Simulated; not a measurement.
Program: an electronic-structure code.

Input file:

```yaml
crystal:
  lattice:
    - [7.009974, 0.0, 0.0]
    - [0.0, 6.7732, 0.0]
    - [0.0, 0.0, 16.671069]
  atoms:
    - { symbol: Pb, position: [0.0, 0.0, 0.0599842] }
    - { symbol: Pb, position: [0.5, 0.25, 0.0599842] }
    - { symbol: O, position: [0.00330738, -7.51e-06, 0.18870995] }
    - { symbol: O, position: [0.191, 0.25, 0.0599842] }
    - { symbol: O, position: [0.5, 0.0, 0.1402972] }
    - { symbol: O, position: [0.809, 0.25, 0.0599842] }
    - { symbol: Pb, position: [0.50374738, 5.457e-05, 0.26785653] }
    - { symbol: Pb, position: [0.0020693, 0.24303741, 0.27902476] }
    - { symbol: O, position: [0.35885529, 0.50135488, 0.52335413] }
    - { symbol: O, position: [0.69236675, 0.24849573, 0.27905342] }
    - { symbol: O, position: [-0.00094318, 4.04e-05, 0.35867368] }
    - { symbol: O, position: [0.31305386, 0.24548667, 0.28365887] }
    - { symbol: Pb, position: [0.0, 0.5, 0.0599842] }
    - { symbol: Pb, position: [0.5, 0.75, 0.0599842] }
    - { symbol: O, position: [0.00346646, 0.50002157, 0.19527823] }
    - { symbol: O, position: [0.191, 0.75, 0.0599842] }
    - { symbol: O, position: [0.5, 0.5, 0.1402972] }
    - { symbol: O, position: [0.809, 0.75, 0.0599842] }
    - { symbol: Pb, position: [0.50145497, 0.50006825, 0.27633953] }
    - { symbol: Pb, position: [0.00209926, 0.75704219, 0.2789608] }
    - { symbol: O, position: [0.51487748, 0.50020352, 0.413992] }
    - { symbol: O, position: [0.6924073, 0.7515629, 0.27899346] }
    - { symbol: O, position: [-7.861e-05, 0.50006146, 0.36399021] }
    - { symbol: O, position: [0.31307898, 0.75470505, 0.28390316] }
    - { symbol: "N", position: [0.34740414, 0.50050798, 0.45106997] }
    - { symbol: H, position: [0.1184544, 0.50033921, 0.39772815] }
basis:
  ecutwfc: 420.0
kpoints:
  mp_grid: { grid: [2, 2, 1] }
hamiltonian:
  xc: pbe
scf:
  occupations: { method: gaussian, width: 0.02 }
  lower_state_search: "off"
neb:
  images: 5
  f_tol: 0.05
  initial_path: idpp
  max_iterations: 80
  optimiser: lbfgs
  spring: 10.0
  constraints: [{ sites: [0, 1, 3, 4, 5, 12, 13, 15, 16, 17] }]
  final_atoms:
    - { symbol: Pb, position: [0.0, 0.0, 0.0599842] }
    - { symbol: Pb, position: [0.5, 0.25, 0.0599842] }
    - { symbol: O, position: [0.00346646, 2.157e-05, 0.19527823] }
    - { symbol: O, position: [0.191, 0.25, 0.0599842] }
    - { symbol: O, position: [0.5, 0.0, 0.1402972] }
    - { symbol: O, position: [0.809, 0.25, 0.0599842] }
    - { symbol: Pb, position: [0.50145497, 6.825e-05, 0.27633953] }
    - { symbol: Pb, position: [0.00209926, 0.25704219, 0.2789608] }
    - { symbol: O, position: [0.35885529, 0.00135488, 0.52335413] }
    - { symbol: O, position: [0.6924073, 0.2515629, 0.27899346] }
    - { symbol: O, position: [-7.861e-05, 6.146e-05, 0.36399021] }
    - { symbol: O, position: [0.31307898, 0.25470505, 0.28390316] }
    - { symbol: Pb, position: [0.0, 0.5, 0.0599842] }
    - { symbol: Pb, position: [0.5, 0.75, 0.0599842] }
    - { symbol: O, position: [0.00330738, 0.49999249, 0.18870995] }
    - { symbol: O, position: [0.191, 0.75, 0.0599842] }
    - { symbol: O, position: [0.5, 0.5, 0.1402972] }
    - { symbol: O, position: [0.809, 0.75, 0.0599842] }
    - { symbol: Pb, position: [0.50374738, 0.50005457, 0.26785653] }
    - { symbol: Pb, position: [0.0020693, 0.74303741, 0.27902476] }
    - { symbol: O, position: [0.69236675, 0.74849573, 0.27905342] }
    - { symbol: O, position: [0.69236675, 0.74849573, 0.27905342] }
    - { symbol: O, position: [-0.00094318, 0.5000404, 0.35867368] }
    - { symbol: O, position: [0.31305386, 0.74548667, 0.28365887] }
    - { symbol: "N", position: [0.34740414, 1.00050798, 0.45106997] }
    - { symbol: H, position: [0.1184544, 1.00033921, 0.39772815] }
  order_check: true
```

Command:

```bash
$ dft run input.yaml --threads 4 --pin off --max-ram 10240MiB --backend cpu --events-out ev --progress --plain --runs-dir out
```

What happens?

The input was rejected before any iteration.

```
Error: invalid value for `neb.final_atoms`: atoms 20 and 21 coincide, 0.00e0 Å apart — within crystal.symmetry.tolerance (1e-5 of a cell vector) on every axis, the bar that crystal.atoms meet: set the two apart
```
